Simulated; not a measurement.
Program: an electronic-structure code.

The input (input.yaml):

```yaml
accuracy: low
crystal:
  lattice:
    - [5.7958, 0.0, 0.0]
    - [-2.8979, 5.01931, 0.0]
    - [0.0, 0.0, 19.24335]
  atoms:
    - { symbol: W, position: [0.0, 0.0, 0.051966] }
    - { symbol: C, position: [0.3333333, 0.1666667, 0.1254693] }
    - { symbol: W, position: [0.0, 0.0, 0.1989726] }
    - { symbol: C, position: [0.3333333, 0.1666667, 0.2724759] }
    - { symbol: W, position: [0.0, 0.5, 0.051966] }
    - { symbol: C, position: [0.3333333, 0.6666667, 0.1254693] }
    - { symbol: W, position: [0.0, 0.5, 0.1989726] }
    - { symbol: C, position: [0.3333333, 0.6666667, 0.2724759] }
    - { symbol: W, position: [0.5, 0.0, 0.051966] }
    - { symbol: C, position: [0.8333333, 0.1666667, 0.1254693] }
    - { symbol: W, position: [0.5, 0.0, 0.1989726] }
    - { symbol: C, position: [0.8333333, 0.1666667, 0.2724759] }
    - { symbol: W, position: [0.5, 0.5, 0.051966] }
    - { symbol: C, position: [0.8333333, 0.6666667, 0.1254693] }
    - { symbol: W, position: [0.5, 0.5, 0.1989726] }
    - { symbol: C, position: [0.8333333, 0.6666667, 0.2724759] }
    - { symbol: Hf, position: [0.8226848, 0.4110899, 0.554671] }
    - { symbol: Cl, position: [0.4639215, 0.4460743, 0.5145242] }
    - { symbol: Cl, position: [0.7876839, 0.0176658, 0.5145242] }
    - { symbol: Cl, position: [1.2160685, 0.7695668, 0.5145242] }
    - { symbol: Cl, position: [0.8226848, 0.4110899, 0.6752322] }
basis:
  ecutwfc: 500.0
kpoints:
  mp_grid: { grid: [2, 2, 1] }
hamiltonian:
  xc: r2scan
  dispersion: d3bj
  pseudopotentials: { kind: paw, paw: { folder: soft_1 } }
scf:
  occupations: { method: fermi_dirac, width: 0.05 }
  lower_state_search: "off"
  max_iter: 60
md:
  timestep: 1000.0
  n_steps: 25
  ensemble: nve
  initial_velocities: zero
  seed: 34093
  initial_site_velocities:
    - { site: 16, velocity: [0.0, 0.0, -0.009506] }
    - { site: 17, velocity: [0.0, 0.0, -0.009506] }
    - { site: 18, velocity: [0.0, 0.0, -0.009506] }
    - { site: 19, velocity: [0.0, 0.0, -0.009506] }
    - { site: 20, velocity: [0.0, 0.0, -0.009506] }
  constraints: [{ sites: [0, 4, 8, 12] }]
```

Run as:

```bash
$ dft run input.yaml --threads 4 --pin off --max-ram 10240MiB --backend cpu --events-out ev --progress --plain --runs-dir out
```

Is this a sound run?

The time step is many times too long. The program accepted the input, but its numbers aren't properties of this system. The run was cut off at its time limit.

```
md step     0: t =     0.00 fs  T =   682.5 K  F+E_penalty+E_count = -105259.55164488 eV  E_kin = 1.499831 eV  conserved = -105258.05181403 eV  (17 SCF iters)
[... lines left out ...]
```

The r2SCAN-D3(BJ) dynamics run behind this (21 atoms in its input) was stopped at its time limit after 4.2 min of wall time on 4 threads of Arm Neoverse V2, with a peak memory of 2.2 GiB. The host was shared, and the program was a development build.
